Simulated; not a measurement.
# Taking charge from the 5p level of Xe in fractions

Aim: follow energy and eigenvalue as charge leaves the 5p level of Xe bit by bit, and test Janak's theorem, Slater's transition state and the straight-line condition.

Method: scalar-relativistic Kohn-Sham, PBE, spin-unpolarised, spherical densities, finite nucleus. Code: a radial shooting solver on a logarithmic mesh, Libxc functionals.

## (1) What is computed

| Property | Result |
| --- | --- |
| element | xenon (Z = 54) |
| charge | 0 |
| electrons | 54 |
| configuration | [Xe] |
| nuclear rms radius | 4.7859 fm |

The outer shells:

Xe
```
[Kr] core
4d [↑↓][↑↓][↑↓][↑↓][↑↓]
5s [↑↓]
5p [↑↓][↑↓][↑↓]
```

## (2) Start: [Xe]

Input:

```text
Z 54
configuration [Xe]
relativity scalar-relativistic
functional pbe,pbe
spin unpolarised
nucleus finite rms 4.7859 fm
c 137.035999084
```

## (3) 0.25 electron removed from 5p

Settings, as their differences from step 2:

```diff
@@ -1,3 +1,3 @@
 Z 54
-configuration [Xe]
+configuration [Kr] 4d10 5s2 5p5.75
 relativity scalar-relativistic
```

## (4) 0.5 electron removed from 5p

Input:

```text
Z 54
configuration [Kr] 4d10 5s2 5p5.5
relativity scalar-relativistic
functional pbe,pbe
spin unpolarised
nucleus finite rms 4.7859 fm
c 137.035999084
```

## (5) 0.75 electron removed from 5p

Input:

```text
Z 54
configuration [Kr] 4d10 5s2 5p5.25
relativity scalar-relativistic
functional pbe,pbe
spin unpolarised
nucleus finite rms 4.7859 fm
c 137.035999084
```

## (6) 1 electron removed from 5p

Input:

```text
Z 54
configuration [Kr] 4d10 5s2 5p5
relativity scalar-relativistic
functional pbe,pbe
spin unpolarised
nucleus finite rms 4.7859 fm
c 137.035999084
```

**Question.** What will these runs give? Wanted: for each run, removed; E − E(0); eigenvalue; E minus straight line.

**Answer**, as computed:

```csv
removed (e),E − E(0) (eV),eigenvalue (eV),E minus straight line (eV)
0,0.000,-8.235,0.000
0.25,2.319,-10.335,-0.815
0.5,5.172,-12.501,-1.097
0.75,8.573,-14.727,-0.830
1,12.537,-17.008,0.000
```

In words: Removing the whole electron costs 12.537 eV, against 8.235 eV from minus the starting eigenvalue. Slater's transition state, half an electron removed, gives 12.501 eV. The trapezoid integral of minus the eigenvalue gives 12.546 eV over the range, against 12.537 eV from the energies (Janak's theorem; approximate here, since the scalar-relativistic density holds large components alone). The eigenvalue moves by 8.77 eV per electron. E bends below the straight line by 1.10 eV at 0.5 electron removed: the delocalisation error of the functional. NIST lists 12.130 eV (measured) for the ionisation energy of Xe.

**Sources of the measured values.**

NIST reports: ionisation energy of Xe 12.1298 eV.

Time and hardware: 5 timed runs behind this took 0.17 to 0.19 s of wall time each (median 0.18 s), on one thread (processor not recorded).
